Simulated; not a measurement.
# Ba: a listed cell, distorted in several ways, part 2 of 2

How do energy, forces, pressure and gap of Ba change under further strains and shifts, swapped elements, distortions that keep the symmetry, other functionals? Each case is one self-consistent run.

DFT PBE, scalar-relativistic, plane waves, PAW. Earlier steps stand in the parts before.

### 7 Another functional, on a distorted cell: r2SCAN

Against the listed cell: strain xx, yy, zz, yz, xz, xy = +0.6, +0.6, +0.6, +0.0, +0.0, +0.0 %.

Input file input.yaml:

```yaml
crystal:
  lattice:
    - [4.3373109155, 0.0, 0.0]
    - [-2.1686554578, 3.756221437, 0.0]
    - [0.0, 0.0, 3.9367372433]
  atoms:
    - { symbol: Ba, position: [0.0, 0.0, 0.0] }
basis:
  ecutwfc: 500
kpoints:
  mp_grid: { grid: [12, 12, 12] }
hamiltonian:
  xc: r2scan
scf:
  occupations: { method: gaussian, width: 0.1 }
output:
  forces: true
  stress: true
  eigenvalues: true
```

Run with:

```
$ dft run input.yaml --threads 1 --pin off --max-ram 1331MiB --backend cpu --events-out ev --progress --plain --runs-dir out
```

Log (excerpt; [...] marks lines left out):

```text
Warning: RAYON_NUM_THREADS=1 ignored (pool sized by the plan → 1); use --threads N
[...]
Pseudopotentials: kind: paw
Pseudopotential: Ba, paw, valence charge 10, recommended cutoff 500 eV (meta_gga), Ba.paw
Functional definition: r2SCAN
[...]
Crystal: 1 atoms, lattice volume = 64.137 Å³
Basis set: ecut = 500 eV, 1629 PW (Γ), exchange–correlation on 128×128×120 points (64 copies of the dense FFT grid, shifted against one another)
Bands: 9, of which v1, the nominal top of the filled ones, is band 5 counted from 1 (4 counted from 0)
Symmetry: 24 space group operations
Space group: P6/mmm (ITA 191), of the structure as read, at distance tolerance 4.0e-5 Å
k-points: 133 of 1728
[...]
SCF iter   1: F=—  HF=-5964.268887 eV  |F-HF|=—  |Δ(HF+E_count)|=         —  Δρ=3.79e-3  dr2=2.27e-2  dr2_τ=1.19e-3  ethr=1.77e-3  ⟨swp⟩=7.2  Hψ=11453  notcnv=0
[...]
SCF iter   6: F=-5964.318865 eV  HF=-5964.318865 eV  |F-HF|=1.70e-8  |Δ(HF+E_count)|=   4.43e-7  Δρ=8.03e-6  dr2=4.85e-8  dr2_τ=1.59e-9  ethr=1.00e-9  ⟨swp⟩=4.3  Hψ=7730  notcnv=0
[...]
SCF converged after 6 iterations
Free energy (F): -5964.318865 eV
[...]
E sigma→0 (E₀):  -5964.316394 eV
Entropy (-TS):   -0.004942 eV (-4.942 meV/atom)
Fermi energy:    5.831264 eV
[...]
--- Forces (eV/Å), atoms counted from 1 ---
  atom   1  Ba     0.00000000    -0.00000000     0.00000000
[...]
--- Stress (GPa, compression-positive) ---
       -0.288175      -0.000000       0.000000
        0.000000      -0.288175       0.000000
        0.000000       0.000000      -0.232160
  P = ⅓ Tr σ = -0.2695 GPa (-2.695 kbar)
--- Band table (eV; the first three rows and the last of 133) ---
  k-point 0: bands = ["-24.3976", "-8.9471", "-8.9471", "-8.8358", "3.0198", "6.1380", "7.6551", "7.6551", "10.6071"]
[...]
```

Wall time 24 s (1 thread of an x86-64 CPU, shared host); peak memory 0.54 GiB.

### 8 A distortion of lower symmetry

The change: strain xx, yy, zz, yz, xz, xy = -0.5, -1.3, -1.0, -0.6, +1.0, -0.6 %.

Input file input.yaml:

```yaml
crystal:
  lattice:
    - [4.2885465646, -0.0278961406, 0.043116137]
    - [-2.1684320488, 3.7000456072, -0.043103058]
    - [0.039134133, -0.0225803947, 3.8738486915]
  atoms:
    - { symbol: Ba, position: [0.0, 0.0, 0.0] }
basis:
  ecutwfc: 420
kpoints:
  mp_grid: { grid: [10, 10, 10] }
hamiltonian:
  xc: pbe
scf:
  occupations: { method: gaussian, width: 0.1 }
output:
  forces: true
  stress: true
  eigenvalues: true
  populations: true
```

Run with:

```
$ dft run input.yaml --threads 1 --pin off --max-ram 1331MiB --backend cpu --events-out ev --progress --plain --runs-dir out
```

Log (excerpt; [...] marks lines left out):

```text
Warning: 2 symmetry operations that the atoms keep within the bar at which the run's group was sought (crystal.symmetry.tolerance 1.0e-5, or twice it) were not taken beside the 2 unitary ones that the detection took (of a slab, those that keep its plane). If the more symmetric cell is [...]
Warning: RAYON_NUM_THREADS=1 ignored (pool sized by the plan → 1); use --threads N
[...]
[... 3 set-up lines as earlier in the session ...]
[...]
Crystal: 1 atoms, lattice volume = 61.227 Å³
Basis set: ecut = 420 eV, 1193 PW (Γ), exchange–correlation on 60×60×54 points (8 copies of the dense FFT grid, shifted against one another)
Bands: 9, of which v1, the nominal top of the filled ones, is band 5 counted from 1 (4 counted from 0)
Symmetry: 2 space group operations
Space group: P-1 (ITA 2), of the structure as read, at distance tolerance 3.9e-5 Å
k-points: 504 of 1000
[...]
SCF iter   1: F=—  HF=-5949.366468 eV  |F-HF|=—  |Δ(HF+E_count)|=         —  Δρ=1.37e-3  dr2=2.68e-3  ethr=1.77e-3  ⟨swp⟩=7.5  Hψ=44594  notcnv=0
[...]
SCF iter   6: F=-5949.366060 eV  HF=-5949.366060 eV  |F-HF|=5.63e-8  |Δ(HF+E_count)|=   5.20e-7  Δρ=9.80e-6  dr2=8.44e-8  ethr=1.00e-9  ⟨swp⟩=4.2  Hψ=28858  notcnv=0
[...]
SCF converged after 6 iterations
Free energy (F): -5949.366060 eV
[...]
E sigma→0 (E₀):  -5949.363886 eV
Entropy (-TS):   -0.004347 eV (-4.347 meV/atom)
Fermi energy:    6.097230 eV
[...]
--- Forces (eV/Å), atoms counted from 1 ---
  atom   1  Ba     0.00000000     0.00000000     0.00000000
[...]
--- Stress (GPa, compression-positive) ---
       -0.234174       0.113529       0.069387
        0.113529      -0.103103      -0.040037
        0.069387      -0.040037       0.688026
  P = ⅓ Tr σ = 0.1169 GPa (1.169 kbar)
--- Band table (eV; the first three rows and the last of 504) ---
  k-point 0: bands = ["-22.9962", "-7.9138", "-7.9031", "-7.7981", "3.3605", "6.1736", "7.6973", "7.8655", "10.6000"]
[...]
--- Löwdin populations: 1 site ---
  site symbol       q [e]
     0     Ba      9.2120
  spilling = 0.078798 (of n_electrons = 10.000000)
```

It took 49 s on 1 thread of an x86-64 CPU, shared host; peak memory 0.57 GiB.

Per atom:

| atom | Löwdin electrons |
| --- | --- |
| Ba1 | 9.21 |

The Löwdin counts miss 0.79 of the 10 electrons, which the atomic orbitals do not span, so they are no charges.

### 9 Another functional, on a distorted cell: r2SCAN

Against the listed cell: strain xx, yy, zz, yz, xz, xy = +2.8, +2.8, +2.8, +0.0, +0.0, +0.0 %.

Input file input.yaml:

```yaml
crystal:
  lattice:
    - [4.4323388814, 0.0, 0.0]
    - [-2.2161694408, 3.8385180695, 0.0]
    - [0.0, 0.0, 4.0229888724]
  atoms:
    - { symbol: Ba, position: [0.0, 0.0, 0.0] }
basis:
  ecutwfc: 500
kpoints:
  mp_grid: { grid: [12, 12, 12] }
hamiltonian:
  xc: r2scan
scf:
  occupations: { method: gaussian, width: 0.1 }
output:
  forces: true
  stress: true
  eigenvalues: true
```

Run with:

```
$ dft run input.yaml --threads 1 --pin off --max-ram 1331MiB --backend cpu --events-out ev --progress --plain --runs-dir out
```

Log (excerpt; [...] marks lines left out):

```text
Warning: RAYON_NUM_THREADS=1 ignored (pool sized by the plan → 1); use --threads N
[...]
[... 3 set-up lines as earlier in the session ...]
[...]
Crystal: 1 atoms, lattice volume = 68.446 Å³
Basis set: ecut = 500 eV, 1719 PW (Γ), exchange–correlation on 144×144×120 points (64 copies of the dense FFT grid, shifted against one another)
Bands: 9, of which v1, the nominal top of the filled ones, is band 5 counted from 1 (4 counted from 0)
[... 1 set-up line as earlier in the session ...]
Space group: P6/mmm (ITA 191), of the structure as read, at distance tolerance 4.1e-5 Å
k-points: 133 of 1728
[...]
SCF iter   1: F=—  HF=-5964.261027 eV  |F-HF|=—  |Δ(HF+E_count)|=         —  Δρ=3.77e-3  dr2=2.40e-2  dr2_τ=1.08e-3  ethr=1.77e-3  ⟨swp⟩=7.3  Hψ=11483  notcnv=0
[...]
SCF iter   6: F=-5964.305785 eV  HF=-5964.305785 eV  |F-HF|=1.72e-8  |Δ(HF+E_count)|=   3.59e-7  Δρ=7.67e-6  dr2=4.65e-8  dr2_τ=1.78e-9  ethr=1.00e-9  ⟨swp⟩=4.3  Hψ=7725  notcnv=0
[...]
SCF converged after 6 iterations
Free energy (F): -5964.305785 eV
[...]
E sigma→0 (E₀):  -5964.303300 eV
Entropy (-TS):   -0.004971 eV (-4.971 meV/atom)
Fermi energy:    5.351653 eV
[...]
--- Forces (eV/Å), atoms counted from 1 ---
  atom   1  Ba    -0.00000000     0.00000000     0.00000000
[...]
--- Stress (GPa, compression-positive) ---
       -0.705739      -0.000000      -0.000000
       -0.000000      -0.705739      -0.000000
       -0.000000      -0.000000      -0.638821
  P = ⅓ Tr σ = -0.6834 GPa (-6.834 kbar)
--- Band table (eV; the first three rows and the last of 133) ---
  k-point 0: bands = ["-24.9647", "-9.5467", "-9.5467", "-9.4511", "2.5722", "5.6909", "7.1309", "7.1309", "10.0792"]
[...]
```

Run time: 26 s. Hardware: 1 thread of an x86-64 CPU, shared host; peak memory 0.59 GiB.

### 10 A distortion that keeps the symmetry

Against the listed cell: strain xx, yy, zz, yz, xz, xy = +6.6, +6.6, -2.4, +0.0, +0.0, +0.0 %.

Input file input.yaml:

```yaml
crystal:
  lattice:
    - [4.5975168022, 0.0, 0.0]
    - [-2.2987584012, 3.9815663451, 0.0]
    - [0.0, 0.0, 3.8207045389]
  atoms:
    - { symbol: Ba, position: [0.0, 0.0, 0.0] }
basis:
  ecutwfc: 420
kpoints:
  mp_grid: { grid: [12, 12, 12] }
hamiltonian:
  xc: pbe
scf:
  occupations: { method: gaussian, width: 0.1 }
output:
  forces: true
  stress: true
  eigenvalues: true
  populations: true
```

Run with:

```
$ dft run input.yaml --threads 1 --pin off --max-ram 1331MiB --backend cpu --events-out ev --progress --plain --runs-dir out
```

Log (excerpt; [...] marks lines left out):

```text
Warning: RAYON_NUM_THREADS=1 ignored (pool sized by the plan → 1); use --threads N
[...]
[... 3 set-up lines as earlier in the session ...]
[...]
Crystal: 1 atoms, lattice volume = 69.939 Å³
Basis set: ecut = 420 eV, 1375 PW (Γ), exchange–correlation on 64×64×54 points (8 copies of the dense FFT grid, shifted against one another)
Bands: 9, of which v1, the nominal top of the filled ones, is band 5 counted from 1 (4 counted from 0)
[... 2 set-up lines as earlier in the session ...]
k-points: 133 of 1728
[...]
SCF iter   1: F=—  HF=-5949.295512 eV  |F-HF|=—  |Δ(HF+E_count)|=         —  Δρ=2.03e-3  dr2=7.46e-3  ethr=1.77e-3  ⟨swp⟩=7.5  Hψ=11609  notcnv=0
[...]
SCF iter   6: F=-5949.294665 eV  HF=-5949.294665 eV  |F-HF|=5.66e-9  |Δ(HF+E_count)|=   1.02e-7  Δρ=5.50e-6  dr2=2.33e-8  ethr=1.00e-9  ⟨swp⟩=6.6  Hψ=7956  notcnv=0
[...]
SCF converged after 6 iterations
Free energy (F): -5949.294665 eV
[...]
E sigma→0 (E₀):  -5949.292447 eV
Entropy (-TS):   -0.004436 eV (-4.436 meV/atom)
Fermi energy:    5.108943 eV
[...]
--- Forces (eV/Å), atoms counted from 1 ---
  atom   1  Ba     0.00000000     0.00000000     0.00000000
[...]
--- Stress (GPa, compression-positive) ---
       -1.846605       0.000000       0.000000
        0.000000      -1.846605      -0.000000
        0.000000      -0.000000       1.623833
  P = ⅓ Tr σ = -0.6898 GPa (-6.898 kbar)
--- Band table (eV; the first three rows and the last of 133) ---
  k-point 0: bands = ["-24.1989", "-9.2178", "-9.2178", "-8.9429", "2.4764", "5.1668", "6.5650", "6.5650", "9.4751"]
[...]
--- Löwdin populations: 1 site ---
  site symbol       q [e]
     0     Ba      9.2359
  spilling = 0.076412 (of n_electrons = 10.000000)
```

Run time: 16 s. Hardware: 1 thread of an x86-64 CPU, shared host; peak memory 0.39 GiB.

Site by site:

| atom | Löwdin electrons |
| --- | --- |
| Ba1 | 9.24 |

The Löwdin counts miss 0.76 of the 10 electrons, which the atomic orbitals do not span, so they are no charges.

### 11 Summary of results

What follows sums up all 2 parts.

| step | case | energy (meV/atom) | pressure (GPa) | largest force (eV/Å) | gap on the mesh (eV) |
| --- | --- | --- | --- | --- | --- |
| 2 | functional and cell changed: PBEsol | n/a | -0.9 | 0.00 | 0.00 |
| 3 | functional and cell changed: PBEsol | n/a | -0.3 | 0.00 | 0.00 |
| 5 | substitution of an element, cell strained: Ba → Ca | n/a | -1.0 | 0.00 | 0.00 |
| 6 | a change within a subgroup | +0.0 | -0.3 | 0.00 | 0.00 |
| 7 | another functional, on a distorted cell: r2SCAN | n/a | -0.3 | 0.00 | 0.00 |
| 8 | a distortion of lower symmetry | -61.5 | 0.1 | 0.00 | 0.00 |
| 9 | another functional, on a distorted cell: r2SCAN | n/a | -0.7 | 0.00 | 0.00 |
| 10 | a distortion that keeps the symmetry | +9.9* | -0.7 | 0.00 | 0.00 |

Energies are counted from step 6, with the smearing taken to zero; a star marks another k mesh, which can shift energies by itself, so starred rows don't rank against the others. Other atoms or functionals have another zero of energy (n/a). A gap of 0.00 means none on the mesh at this level.

The distorted cells of the listed formula and level show no gap on the mesh.
